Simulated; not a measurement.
**Si₃BH₈ radical: one molecule under many settings**

How do the results and run time of Si₃BH₈ radical respond when the settings are drawn wide?

Method: the settings change from run to run; program: unnamed code, Gaussian basis.

## (1) The geometry

The geometry comes from an earlier relaxation with PBE0-D4 in a triple-zeta def2 set; it is a stationary point, not always the lowest conformer.

SMILES `[SiH2]B([SiH3])[SiH3]`, 12 atoms, charge 0, spin multiplicity 2.

Atoms are counted from 1 here; the program's logs count them from 0.

Bond lengths: Si1–B2 1.904 Å, Si1–H5 1.486 Å, Si1–H6 1.486 Å, B2–Si3 1.997 Å, B2–Si4 1.997 Å, Si3–H7 1.492 Å, Si3–H8 1.492 Å, Si3–H9 1.491 Å, Si4–H10 1.492 Å, Si4–H11 1.491 Å, Si4–H12 1.492 Å. Angles: B2–Si1–H5 125.1°, B2–Si1–H6 125.1°, H5–Si1–H6 109.8°, Si1–B2–Si3 119.5°, Si1–B2–Si4 119.5°, Si3–B2–Si4 120.9°, B2–Si3–H7 110.6°, B2–Si3–H8 109.6°, B2–Si3–H9 113.9°, H7–Si3–H8 107.3°, H7–Si3–H9 107.6°, H8–Si3–H9 107.5°, B2–Si4–H10 109.6°, B2–Si4–H11 113.9°, B2–Si4–H12 110.6°, H10–Si4–H11 107.5°, H10–Si4–H12 107.3°, H11–Si4–H12 107.6°.

Geometry (Å):

```xyz
12
BH8Si3
Si   -1.4513    1.4502   -0.3345
B    -0.1209    0.1230   -0.0266
Si    0.2191   -0.5168    1.8343
Si    0.9141   -0.6098   -1.5693
H    -1.8220    1.9950   -1.6663
H    -2.2747    2.0951    0.7209
H     1.6623   -0.3727    2.1831
H    -0.1198   -1.9667    1.9354
H    -0.5710    0.2029    2.8741
H     2.3577   -0.2652   -1.4138
H     0.4692   -0.0925   -2.8951
H     0.8143   -2.0975   -1.6082
```

## (2) r2SCANh/def2-SVP

This run has multiplicity 4, a grid of angular degree 23.

Contents of in.yaml:

```yaml
crystal:
  periodic: [false, false, false]
  atoms:
    - {symbol: Si, position_ang: [-1.451297, 1.450238, -0.334508]}
    - {symbol: B, position_ang: [-0.120933, 0.123001, -0.026607]}
    - {symbol: Si, position_ang: [0.219127, -0.516845, 1.834348]}
    - {symbol: Si, position_ang: [0.914120, -0.609750, -1.569334]}
    - {symbol: H, position_ang: [-1.821969, 1.995000, -1.666304]}
    - {symbol: H, position_ang: [-2.274730, 2.095126, 0.720911]}
    - {symbol: H, position_ang: [1.662321, -0.372722, 2.183140]}
    - {symbol: H, position_ang: [-0.119822, -1.966677, 1.935409]}
    - {symbol: H, position_ang: [-0.571046, 0.202897, 2.874090]}
    - {symbol: H, position_ang: [2.357654, -0.265210, -1.413797]}
    - {symbol: H, position_ang: [0.469157, -0.092527, -2.895111]}
    - {symbol: H, position_ang: [0.814318, -2.097530, -1.608238]}
basis:
  gaussian: {orbitals: def2-SVP, final_grid: {core_spheres: 8, valence_spheres: 7, degree: 23}}
magnetization: {spin_polarized: true, initial_magnetization: 3}
hamiltonian: {xc: {name: r2SCANh}}
output: {forces: true}
```

The run is started by

```bash
dft run in.yaml --threads 2 --pin off --events-out ev --progress --plain --max-ram 32768MiB --backend cpu
```

The program printed (excerpt; [...] marks lines left out):

```text
Functional definition: r2SCANh
  name "r2SCANh"
  cite "Bursch, Neugebauer, Ehlert & Grimme, J. Chem. Phys. 156, 134105 (2022) doi:10.1063/5.0086040"
  cite "Furness, Kaplan, Ning, Perdew & Sun, J. Phys. Chem. Lett. 11, 8208 (2020) doi:10.1021/acs.jpclett.0c02405"
  cite "Furness, Kaplan, Ning, Perdew & Sun, J. Phys. Chem. Lett. 11, 9248 (2020) doi:10.1021/acs.jpclett.0c03077"
  parent r2scan
[...]
1052 factors; integrals over basis functions are off by at most 1.2e-3 eV
[...]
mean field -24422.58764553 eV, -897.5135417487 hartree, gradient 1.0e-6 eV, S^2 3.767696; 3 other end points of the search recorded, 0 dependent functions left out
[...]
reference -24422.58765835 eV, -897.5135422200 hartree; 29, 26 occupied and 79, 82 virtual orbitals, 1052 factors
Total energy: -24422.58765835 eV, -897.5135422200 hartree
Atom 0 at    -1.451297     1.450238    -0.334508 Å, force    -1.746062     1.745164    -0.403367 eV/Å
Atom 1 at    -0.120933     0.123001    -0.026607 Å, force     0.027187    -0.025504     0.004738 eV/Å
Atom 2 at     0.219127    -0.516845     1.834348 Å, force     0.997328    -1.054331     0.173891 eV/Å
Atom 3 at     0.914120    -0.609750    -1.569334 Å, force     1.040205    -0.981354     0.299681 eV/Å
Atom 4 at    -1.821969     1.995000    -1.666304 Å, force     0.097278    -0.077856    -0.134070 eV/Å
Atom 5 at    -2.274730     2.095126     0.720911 Å, force     0.041745    -0.063561     0.166238 eV/Å
Atom 6 at     1.662321    -0.372722     2.183140 Å, force     0.084415     0.011229     0.044235 eV/Å
Atom 7 at    -0.119822    -1.966677     1.935409 Å, force    -0.036591    -0.096573     0.033766 eV/Å
Atom 8 at    -0.571046     0.202897     2.874090 Å, force    -0.228478     0.314694    -0.340806 eV/Å
Atom 9 at     2.357654    -0.265210    -1.413797 Å, force     0.104584     0.030666    -0.017731 eV/Å
Atom 10 at     0.469157    -0.092527    -2.895111 Å, force    -0.378246     0.292211     0.199164 eV/Å
Atom 11 at     0.814318    -2.097530    -1.608238 Å, force    -0.003364    -0.094784    -0.025740 eV/Å
Dipole moment:     0.175290    -0.175110     0.040802 e Å
```

It took 30 s on 2 threads, shared host.

Largest force 2.501 eV/Å, dipole 1.21 D, ⟨S²⟩ 3.768.

## (3) wPBEh/cc-pVDZ

Options: the search for lower states set to off.

in.yaml: that of step 2 with these lines changed.

```diff
@@ -16,5 +16,6 @@
 basis:
-  gaussian: {orbitals: def2-SVP, final_grid: {core_spheres: 8, valence_spheres: 7, degree: 23}}
-magnetization: {spin_polarized: true, initial_magnetization: 3}
-hamiltonian: {xc: {name: r2SCANh}}
+  gaussian: {orbitals: cc-pVDZ}
+magnetization: {spin_polarized: true, initial_magnetization: 1}
+hamiltonian: {xc: {name: wPBEh}}
+scf: {lower_state_search: off}
 output: {forces: true}
```

The command is unchanged.

The program printed (excerpt; [...] marks lines left out):

```text
Functional definition: wPBEh
  name "wPBEh"
  cite "Heyd, Scuseria & Ernzerhof, J. Chem. Phys. 118, 8207 (2003) doi:10.1063/1.1564060"
  cite "Krukau, Vydrov, Izmaylov & Scuseria, J. Chem. Phys. 125, 224106 (2006) doi:10.1063/1.2404663"
  cite "Heyd & Scuseria, J. Chem. Phys. 120, 7274 (2004) doi:10.1063/1.1668634"
  cite "Ernzerhof & Perdew, J. Chem. Phys. 109, 3313 (1998) doi:10.1063/1.476928"
  cite "Perdew, Burke & Ernzerhof, Phys. Rev. Lett. 77, 3865 (1996) doi:10.1103/PhysRevLett.77.3865"
  parent pbe
[...]
1024 factors; integrals over basis functions are off by at most 1.1e-3 eV
116 factors; integrals over basis functions are off by at most 5.4e-7 eV
[...]
mean field -24427.28735564 eV, -897.6862529097 hartree, gradient 8.2e-6 eV, S^2 0.754143; 0 other end points of the search recorded, 0 dependent functions left out
[...]
Atom 4 at    -1.821969     1.995000    -1.666304 Å, force    -0.057995     0.087231    -0.218378 eV/Å
Atom 5 at    -2.274730     2.095126     0.720911 Å, force    -0.132518     0.103600     0.174374 eV/Å
Atom 6 at     1.662321    -0.372722     2.183140 Å, force     0.221835     0.014464     0.058390 eV/Å
Atom 7 at    -0.119822    -1.966677     1.935409 Å, force    -0.045539    -0.223725     0.021320 eV/Å
Atom 8 at    -0.571046     0.202897     2.874090 Å, force    -0.121133     0.108477     0.165296 eV/Å
Atom 9 at     2.357654    -0.265210    -1.413797 Å, force     0.226036     0.045952     0.020828 eV/Å
Atom 10 at     0.469157    -0.092527    -2.895111 Å, force    -0.065923     0.078814    -0.209821 eV/Å
Atom 11 at     0.814318    -2.097530    -1.608238 Å, force    -0.006939    -0.231571    -0.008391 eV/Å
Dipole moment:    -0.274291     0.273849    -0.063405 e Å
Checks for a lower state left out: stability, starts, cluster_reference, orbital_swaps, neighbouring_geometries, increment
```

Wall time 5.5 s (2 threads, shared host).

Largest force 0.242 eV/Å, dipole 1.89 D, ⟨S²⟩ 0.754.

## (4) PBEsol/pcseg-2

Set apart from the defaults: finite nuclei.

in.yaml: that of step 3 with these lines changed.

```diff
@@ -16,6 +16,5 @@
 basis:
-  gaussian: {orbitals: cc-pVDZ}
+  gaussian: {orbitals: pcseg-2, nuclear_model: gaussian}
 magnetization: {spin_polarized: true, initial_magnetization: 1}
-hamiltonian: {xc: {name: wPBEh}}
-scf: {lower_state_search: off}
+hamiltonian: {xc: {name: PBEsol}}
 output: {forces: true}
```

The command is unchanged.

The program printed (excerpt; [...] marks lines left out):

```text
Functional definition: PBEsol
  name "PBEsol"
  cite "Perdew et al., Phys. Rev. Lett. 100, 136406 (2008) doi:10.1103/PhysRevLett.100.136406"
  cite "Perdew, Burke & Ernzerhof, Phys. Rev. Lett. 77, 3865 (1996) doi:10.1103/PhysRevLett.77.3865"
  parent pbesol
[...]
1368 factors; their error is unknown
[...]
mean field -24376.43859930 eV, -895.8175955809 hartree, gradient 9.5e-6 eV, S^2 0.753227; 1 other end points of the search recorded, 0 dependent functions left out
[...]
reference -24376.43867055 eV, -895.8175981992 hartree; 28, 27 occupied and 216, 217 virtual orbitals, 1368 factors
Total energy: -24376.43867055 eV, -895.8175981992 hartree
Atom 0 at    -1.451297     1.450238    -0.334508 Å, force     0.095849    -0.096700     0.022007 eV/Å
Atom 1 at    -0.120933     0.123001    -0.026607 Å, force     0.132899    -0.132213     0.030691 eV/Å
Atom 2 at     0.219127    -0.516845     1.834348 Å, force    -0.083570     0.140686    -0.246868 eV/Å
Atom 3 at     0.914120    -0.609750    -1.569334 Å, force    -0.191774     0.134143     0.183876 eV/Å
Atom 4 at    -1.821969     1.995000    -1.666304 Å, force    -0.060700     0.086569    -0.202706 eV/Å
Atom 5 at    -2.274730     2.095126     0.720911 Å, force    -0.128288     0.102708     0.159053 eV/Å
Atom 6 at     1.662321    -0.372722     2.183140 Å, force     0.194518    -0.000904     0.054275 eV/Å
Atom 7 at    -0.119822    -1.966677     1.935409 Å, force    -0.030504    -0.199720     0.023675 eV/Å
Atom 8 at    -0.571046     0.202897     2.874090 Å, force    -0.095536     0.080254     0.146560 eV/Å
Atom 9 at     2.357654    -0.265210    -1.413797 Å, force     0.202657     0.030054     0.016492 eV/Å
Atom 10 at     0.469157    -0.092527    -2.895111 Å, force    -0.043337     0.058705    -0.179855 eV/Å
Atom 11 at     0.814318    -2.097530    -1.608238 Å, force     0.007785    -0.203582    -0.007199 eV/Å
Dipole moment:    -0.262717     0.262235    -0.060720 e Å
```

Wall time 10 s (2 threads, shared host).

Largest force 0.298 eV/Å, dipole 1.81 D, ⟨S²⟩ 0.753.

## (5) PBE0/STO-3G

Options: D4 dispersion.

in.yaml: that of step 4 with these lines changed.

```diff
@@ -16,5 +16,5 @@
 basis:
-  gaussian: {orbitals: pcseg-2, nuclear_model: gaussian}
+  gaussian: {orbitals: STO-3G}
 magnetization: {spin_polarized: true, initial_magnetization: 1}
-hamiltonian: {xc: {name: PBEsol}}
+hamiltonian: {xc: {name: PBE0}, dispersion: d4}
 output: {forces: true}
```

Launched as before.

The program printed (excerpt; [...] marks lines left out):

```text
Functional definition: PBE0
  name "PBE0"
  cite "Adamo & Barone, J. Chem. Phys. 110, 6158 (1999) doi:10.1063/1.478522"
  cite "Perdew, Burke & Ernzerhof, Phys. Rev. Lett. 77, 3865 (1996) doi:10.1103/PhysRevLett.77.3865"
  parent pbe
[...]
459 factors; integrals over basis functions are off by at most 5.8e-5 eV
[...]
mean field -24144.05580067 eV, -887.2776852460 hartree, gradient 8.4e-5 eV, S^2 0.752712; 0 other end points of the search recorded, 0 dependent functions left out
[...]
reference -24144.05581941 eV, -887.2776859344 hartree; 28, 27 occupied and 12, 13 virtual orbitals, 459 factors
Total energy: -24144.32607810 eV, -887.2876177583 hartree
Atom 0 at    -1.451297     1.450238    -0.334508 Å, force    -0.061710     0.060226    -0.014524 eV/Å
Atom 1 at    -0.120933     0.123001    -0.026607 Å, force    -0.195488     0.195247    -0.045405 eV/Å
Atom 2 at     0.219127    -0.516845     1.834348 Å, force     0.113431    -0.159817     0.078816 eV/Å
Atom 3 at     0.914120    -0.609750    -1.569334 Å, force     0.168409    -0.123937    -0.013032 eV/Å
Atom 4 at    -1.821969     1.995000    -1.666304 Å, force     0.233831    -0.336564     0.826596 eV/Å
Atom 5 at    -2.274730     2.095126     0.720911 Å, force     0.509646    -0.403841    -0.654380 eV/Å
Atom 6 at     1.662321    -0.372722     2.183140 Å, force    -1.062829    -0.135098    -0.181346 eV/Å
Atom 7 at    -0.119822    -1.966677     1.935409 Å, force     0.268481     1.054200     0.014449 eV/Å
Atom 8 at    -0.571046     0.202897     2.874090 Å, force     0.591326    -0.544078    -0.748426 eV/Å
Atom 9 at     2.357654    -0.265210    -1.413797 Å, force    -1.027884    -0.290950    -0.190476 eV/Å
Atom 10 at     0.469157    -0.092527    -2.895111 Å, force     0.344114    -0.392631     0.963793 eV/Å
Atom 11 at     0.814318    -2.097530    -1.608238 Å, force     0.118673     1.077243    -0.036064 eV/Å
Dipole moment:    -0.288993     0.288576    -0.066771 e Å
```

Run time: 2.2 s. Hardware: 2 threads, shared host.

Largest force 1.098 eV/Å, dipole 1.99 D, ⟨S²⟩ 0.753.

[end of part 1 of 2]

Hardware for the timed runs behind this: 2 threads (processor not recorded), plus one NVIDIA H100 GPU for one of the runs. Some GPUs were shared, and the program was a development build.
